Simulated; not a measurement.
# BaTiO3 (P4mm): magnetic orders compared

Which of a few magnetic orders of BaTiO3 (P4mm) is lowest at one geometry?

The COD entry's cell or inner coordinates are ideal or old and differ from later refinements, so a difference from it is no clean test against experiment.

Program: an electronic-structure code. Level of theory: DFT PBE, scalar-relativistic, plane waves, PAW. These are calculated values, not measurements.

## 1. The starting structure

The structure is tetragonal, space group P4mm (No. 99). The conventional cell has a = 3.985 Å, b = 3.985 Å, c = 4.202 Å, α = 90.00°, β = 90.00°, γ = 90.00°. Ba (site symmetry 4mm) is surrounded by 12 O at 2.80 to 2.99 Å. Ti (site symmetry 4mm) has 5 O at 1.81 to 2.00 Å as nearest neighbours. O (site symmetry 4mm) is surrounded by 1 Ti at 1.81 Å. Around O (site symmetry 2mm) lie 2 Ti at 2.00 Å and 2 Ba at 2.80 Å.

As a file:

```cif
data_structure
_symmetry_space_group_name_H-M 'P 1'
_symmetry_Int_Tables_number 1
_cell_length_a 3.9852
_cell_length_b 3.9852
_cell_length_c 4.2022
_cell_angle_alpha 90.000
_cell_angle_beta 90.000
_cell_angle_gamma 90.000
_cell_volume 66.74
loop_
_atom_site_label
_atom_site_type_symbol
_atom_site_fract_x
_atom_site_fract_y
_atom_site_fract_z
_atom_site_occupancy
Ba1 Ba 0.00000 0.00000 0.98926 1
Ti1 Ti 0.50000 0.50000 0.47206 1
O1 O 0.50000 0.50000 0.04090 1
O2 O 0.50000 0.00000 0.52039 1
O3 O 0.00000 0.50000 0.52039 1
```

An earlier run at PBE left this cell at 13.348 Å³/atom and 0.00 GPa (8×8×8 mesh).

## 2. Antiferromagnetic, propagation vector (1/2, 1/2, 1/2)

input.yaml

```yaml
crystal:
  lattice:
    - [-3.9852149847, 0.0, 4.2022166913]
    - [3.9852149847, 0.0, 4.2022166913]
    - [0.0, 3.9852149847, -4.2022166913]
  atoms:
    - { symbol: Ba, position: [-0.0053684001, -0.0053684001, 0.0] }
    - { symbol: Ti, position: [0.2360277646, 0.7360277646, 0.5], spin: 1.0 }
    - { symbol: O, position: [0.0204483636, 0.5204483636, 0.5] }
    - { symbol: O, position: [0.010196136, 0.510196136, 0.0] }
    - { symbol: O, position: [0.510196136, 0.510196136, 0.5] }
    - { symbol: Ba, position: [0.4946315999, 0.4946315999, 0.0] }
    - { symbol: Ti, position: [0.7360277646, 1.2360277646, 0.5], spin: -1.0 }
    - { symbol: O, position: [0.5204483636, 1.0204483636, 0.5] }
    - { symbol: O, position: [0.510196136, 1.010196136, 0.0] }
    - { symbol: O, position: [1.010196136, 1.010196136, 0.5] }
basis:
  ecutwfc: 420
  ecutrho_ratio: 4
kpoints:
  mp_grid: { grid: [6, 6, 6] }
hamiltonian:
  xc: pbe
scf:
  occupations: { method: gaussian, width: 0.05 }
  lower_state_search: "off"
output:
  forces: true
  stress: true
  eigenvalues: true
  populations: true
magnetization:
  spin_polarized: true
```

On the command line:

```console
dft run input.yaml --threads 2 --pin off --max-ram 5120MiB --backend cpu --events-out ev --progress --plain --runs-dir out
```

The log of the run, cut to the lines that bear on the results:

```text
Warning: RAYON_NUM_THREADS=2 ignored (pool sized by the plan → 2); use --threads N
[...]
Pseudopotentials: kind: paw
Pseudopotential: Ba, paw, valence charge 10, recommended cutoff 420 eV (normal), Ba.paw
Pseudopotential: Ti, paw, valence charge 12, recommended cutoff 420 eV (normal), Ti.paw
Pseudopotential: O, paw, valence charge 6, recommended cutoff 420 eV (normal), O.paw
Functional definition: PBE
[...]
Crystal: 10 atoms, lattice volume = 133.479 Å³
Basis set: ecut = 420 eV, 2591 PW (Γ), exchange–correlation on 80×80×80 points (8 copies of the dense FFT grid, shifted against one another)
Bands: 51, of which v1, the nominal top of the filled ones, is band 40 counted from 1 (39 counted from 0)
Symmetry: 8 space group operations
Space group: I4mm (ITA 107), of the structure as read, at distance tolerance 5.1e-5 Å
Magnetic group: BNS 107.232 (UNI 892), of the structure as read, at distance tolerance 5.1e-5 Å
k-points: 30 of 216 (time reversal used)
[...]
Starting moments: Σ|m| = 2 μB on 2 of 10 sites
Starting magnetic order: antiferromagnet; a translation exchanges its spin sublattices: spin-degenerate at every k-point
[...]
SCF iter   1: F=—  HF=-20319.531329 eV  |F-HF|=—  |Δ(HF+E_count)|=         —  Δρ=3.88e-2 (↑3.88e-2 ↓3.88e-2)  dr2=3.43e0  dr2_m=1.10e0  M=0.000 μB ∫|m|=0.398 μB  β_m=0.30  ethr=3.10e-3  ⟨swp⟩=7.7  Hψ=6921  notcnv=0  defer=1
[...]
spin=Collinear: Resta preconditioning applied to the charge; magnetization (m = ρ↑ − ρ↓) channel mixes plain (no charge-response kernel on spin).
[...]
WARN: the starting moments were not kept: the SCF closed with an absolute magnetisation of 8.4e-6 μB, where they sum to 2 μB in size (2 sites). That is at most 0.1 of that sum. Measured as dr2_m measures the in/out step, that magnetisation stands 5.3e-12 eV from none, at or under the [...]
SCF converged after 15 iterations
Magnetization: 0.0000 μB (40.0000 up, 40.0000 down)
Absolute magnetization: 0.0000 μB (∫|ρ↑−ρ↓|, with the PAW one-centre terms)
Spin contamination: 0.0000 ħ² per cell (⟨S²⟩ above its minimum at these occupations)
[...]
Free energy (F): -20319.238047 eV
[...]
E sigma→0 (E₀):  -20319.238047 eV
Fermi energy:    10.895305 eV
[...]
--- Forces (eV/Å), atoms counted from 1 ---
  atom   1  Ba     0.00000000    -0.00000000     0.00043840
  atom   2  Ti    -0.00000000     0.00000000    -0.00069120
  atom   3  O     -0.00000000     0.00000000    -0.00024331
  atom   4  O      0.00000000    -0.00000000     0.00024711
  atom   5  O     -0.00000000     0.00000000     0.00024711
  atom   6  Ba     0.00000000    -0.00000000     0.00043840
  atom   7  Ti    -0.00000000     0.00000000    -0.00069120
  atom   8  O     -0.00000000     0.00000000    -0.00024331
[...]
--- Stress (GPa, compression-positive) ---
        0.001059       0.000000      -0.000000
        0.000000       0.001059       0.000000
       -0.000000       0.000000       0.007964
  P = ⅓ Tr σ = 0.0034 GPa (0.034 kbar)
--- Band table (eV; the first three rows and the last of 60) ---
[...]
--- Löwdin populations: 10 sites ---
  site symbol       q [e]    m [muB]
     0     Ba      8.2318     0.0000
     1     Ti     10.8003    -0.0000
     2      O      6.8446    -0.0000
     3      O      6.8848     0.0000
     4      O      6.8848     0.0000
     5     Ba      8.2318     0.0000
     6     Ti     10.8003     0.0000
     7      O      6.8446     0.0000
     8      O      6.8848     0.0000
     9      O      6.8848     0.0000
  spilling = 0.008845 (of n_electrons = 80.000000)
```

Wall time 27 s (2 threads of Arm Neoverse V1, shared host); peak memory 0.56 GiB.

Result: volume 13.348 Å³/atom, pressure 0.00 GPa, gap on the mesh 1.84 eV, no moment left.

In this order, neighbours among magnetic atoms: 0 of 6 parallel, 12 of 12 parallel (shell by shell, nearest first).

## 3. Antiferromagnetic, propagation vector (1/2, 1/2, 0)

input.yaml

```yaml
crystal:
  lattice:
    - [3.9852149847, 3.9852149847, 0.0]
    - [-3.9852149847, 3.9852149847, 0.0]
    - [0.0, 0.0, 4.2022166913]
  atoms:
    - { symbol: Ba, position: [0.0, 0.0, -0.0107368002] }
    - { symbol: Ti, position: [0.5, 0.0, 0.4720555292], spin: 1.0 }
    - { symbol: O, position: [0.5, 0.0, 0.0408967271] }
    - { symbol: O, position: [0.25, -0.25, 0.520392272] }
    - { symbol: O, position: [0.25, 0.25, 0.520392272] }
    - { symbol: Ba, position: [0.5, 0.5, -0.0107368002] }
    - { symbol: Ti, position: [1.0, 0.5, 0.4720555292], spin: -1.0 }
    - { symbol: O, position: [1.0, 0.5, 0.0408967271] }
    - { symbol: O, position: [0.75, 0.25, 0.520392272] }
    - { symbol: O, position: [0.75, 0.75, 0.520392272] }
basis:
  ecutwfc: 420
  ecutrho_ratio: 4
kpoints:
  mp_grid: { grid: [4, 4, 6] }
hamiltonian:
  xc: pbe
scf:
  occupations: { method: gaussian, width: 0.05 }
  lower_state_search: "off"
output:
  forces: true
  stress: true
  eigenvalues: true
  populations: true
magnetization:
  spin_polarized: true
```

On the command line:

```console
dft run input.yaml --threads 2 --pin off --max-ram 5120MiB --backend cpu --events-out ev --progress --plain --runs-dir out
```

The log of the run, cut to the lines that bear on the results:

```text
Warning: RAYON_NUM_THREADS=2 ignored (pool sized by the plan → 2); use --threads N
[...]
[... 5 set-up lines as earlier in the session ...]
[...]
Crystal: 10 atoms, lattice volume = 133.479 Å³
Basis set: ecut = 420 eV, 2571 PW (Γ), exchange–correlation on 80×80×60 points (8 copies of the dense FFT grid, shifted against one another)
Bands: 51, of which v1, the nominal top of the filled ones, is band 40 counted from 1 (39 counted from 0)
[... 1 set-up line as earlier in the session ...]
Space group: P4mm (ITA 99), of the structure as read, at distance tolerance 5.1e-5 Å
Magnetic group: BNS 99.169 (UNI 829), of the structure as read, at distance tolerance 5.1e-5 Å
k-points: 24 of 96 (time reversal used)
[...]
Starting moments: Σ|m| = 2 μB on 2 of 10 sites
[...]
WARN: the starting moments were not kept: the SCF closed with an absolute magnetisation of 4.1e-6 μB, where they sum to 2 μB in size (2 sites). That is at most 0.1 of that sum. Measured as dr2_m measures the in/out step, that magnetisation stands 2.2e-12 eV from none, at or under the [...]
  atom   1  Ba     0.00000000    -0.00000000     0.00009105
  atom   2  Ti     0.00000000     0.00000000    -0.00150619
  atom   3  O     -0.00000000     0.00000000     0.00060131
  atom   4  O     -0.00000000    -0.00000000     0.00040229
  atom   5  O     -0.00000000     0.00000000     0.00040229
  atom   6  Ba    -0.00000000    -0.00000000     0.00009105
  atom   7  Ti     0.00000000     0.00000000    -0.00150619
  atom   8  O     -0.00000000    -0.00000000     0.00060131
[...]
--- Stress (GPa, compression-positive) ---
        0.004916       0.000000       0.000000
        0.000000       0.004916      -0.000000
       -0.000000       0.000000       0.005975
  P = ⅓ Tr σ = 0.0053 GPa (0.053 kbar)
--- Band table (eV; the first three rows and the last of 48) ---
[...]
--- Löwdin populations: 10 sites ---
  site symbol       q [e]    m [muB]
     0     Ba      8.2317    -0.0000
     1     Ti     10.8001    -0.0000
     2      O      6.8446    -0.0000
     3      O      6.8848     0.0000
     4      O      6.8848     0.0000
     5     Ba      8.2317    -0.0000
     6     Ti     10.8001     0.0000
     7      O      6.8446     0.0000
     8      O      6.8848     0.0000
     9      O      6.8848     0.0000
  spilling = 0.008845 (of n_electrons = 80.000000)
```

Run time: 22 s. Hardware: 2 threads of Arm Neoverse V1, shared host; peak memory 0.51 GiB.

Result: volume 13.348 Å³/atom, pressure 0.01 GPa, mesh gap 1.84 eV, no moment left.

In this order, neighbours among magnetic atoms: 2 of 6 parallel, 4 of 12 parallel (shell by shell, nearest first).

## 4. No spin polarisation

input.yaml

```yaml
crystal:
  lattice:
    - [3.9852149847, 0.0, 0.0]
    - [0.0, 3.9852149847, 0.0]
    - [0.0, 0.0, 4.2022166913]
  atoms:
    - { symbol: Ba, position: [0.0, 0.0, -0.0107368002] }
    - { symbol: Ti, position: [0.5, 0.5, 0.4720555292] }
    - { symbol: O, position: [0.5, 0.5, 0.0408967271] }
    - { symbol: O, position: [0.5, 0.0, 0.520392272] }
    - { symbol: O, position: [0.0, 0.5, 0.520392272] }
basis:
  ecutwfc: 420
  ecutrho_ratio: 4
kpoints:
  mp_grid: { grid: [8, 8, 8] }
hamiltonian:
  xc: pbe
scf:
  occupations: { method: gaussian, width: 0.05 }
output:
  forces: true
  stress: true
  eigenvalues: true
```

On the command line:

```console
dft run input.yaml --threads 2 --pin off --max-ram 5120MiB --backend cpu --events-out ev --progress --plain --runs-dir out
```

The log of the run, cut to the lines that bear on the results:

```text
Warning: RAYON_NUM_THREADS=2 ignored (pool sized by the plan → 2); use --threads N
[...]
[... 5 set-up lines as earlier in the session ...]
[...]
Crystal: 5 atoms, lattice volume = 66.739 Å³
Basis set: ecut = 420 eV, 1303 PW (Γ), exchange–correlation on 54×54×60 points (8 copies of the dense FFT grid, shifted against one another)
Bands: 25, of which v1, the nominal top of the filled ones, is band 20 counted from 1 (19 counted from 0)
[... 1 set-up line as earlier in the session ...]
Space group: P4mm (ITA 99), of the structure as read, at distance tolerance 4.1e-5 Å
k-points: 75 of 512 (time reversal used)
[...]
SCF iter   1: F=—  HF=-10159.618905 eV  |F-HF|=—  |Δ(HF+E_count)|=         —  Δρ=1.53e-3  dr2=1.08e-3  ethr=1.77e-3  ⟨swp⟩=6.0  Hψ=9313  notcnv=0
[...]
SCF iter   6: F=-10159.619149 eV  HF=-10159.619149 eV  |F-HF|=2.63e-9  |Δ(HF+E_count)|=   1.09e-9  Δρ=4.89e-6  dr2=1.50e-8  ethr=2.50e-10  ⟨swp⟩=5.9  Hψ=8257  notcnv=0
[...]
SCF converged after 6 iterations
Free energy (F): -10159.619149 eV
[...]
E sigma→0 (E₀):  -10159.619149 eV
Fermi energy:    10.895393 eV
[...]
--- Forces (eV/Å), atoms counted from 1 ---
  atom   1  Ba     0.00000000     0.00000000     0.00044485
  atom   2  Ti    -0.00000000     0.00000000    -0.00061774
  atom   3  O     -0.00000000     0.00000000    -0.00024518
  atom   4  O      0.00000000     0.00000000     0.00022459
  atom   5  O      0.00000000     0.00000000     0.00022459
[...]
--- Stress (GPa, compression-positive) ---
        0.000928       0.000000      -0.000000
        0.000000       0.000928       0.000000
       -0.000000       0.000000       0.008580
  P = ⅓ Tr σ = 0.0035 GPa (0.035 kbar)
--- Band table (eV; the first three rows and the last of 75) ---
[... band rows left out ...]
[...]
```

It took 7.1 s on 2 threads of Arm Neoverse V1, shared host; peak memory 0.38 GiB.

Result: volume 13.348 Å³/atom, pressure 0.00 GPa, gap on the mesh 1.84 eV.

## 5. Comparison

Orders of one name are numbered as they were run above.

```tsv
order	above the lowest (meV/atom)	largest moment (μB)	pressure (GPa)	gap on the mesh (eV)	order kept
ferromagnetic	0.0	0.00	0.0	1.84	no
antiferromagnetic, propagation vector (1/2, 1/2, 1/2)	0.0	0.00	0.0	1.84	no
antiferromagnetic, propagation vector (1/2, 1/2, 0)	0.1	0.00	0.0	1.84	no
no spin polarisation	0.0	0.00	0.0	1.84	yes
```

The first row is the run of the earlier session that started with parallel moments (-2031.9238 eV/atom).

The work goes on in this order: no spin polarisation, the lowest.

(Continued in part 2 of 2.)
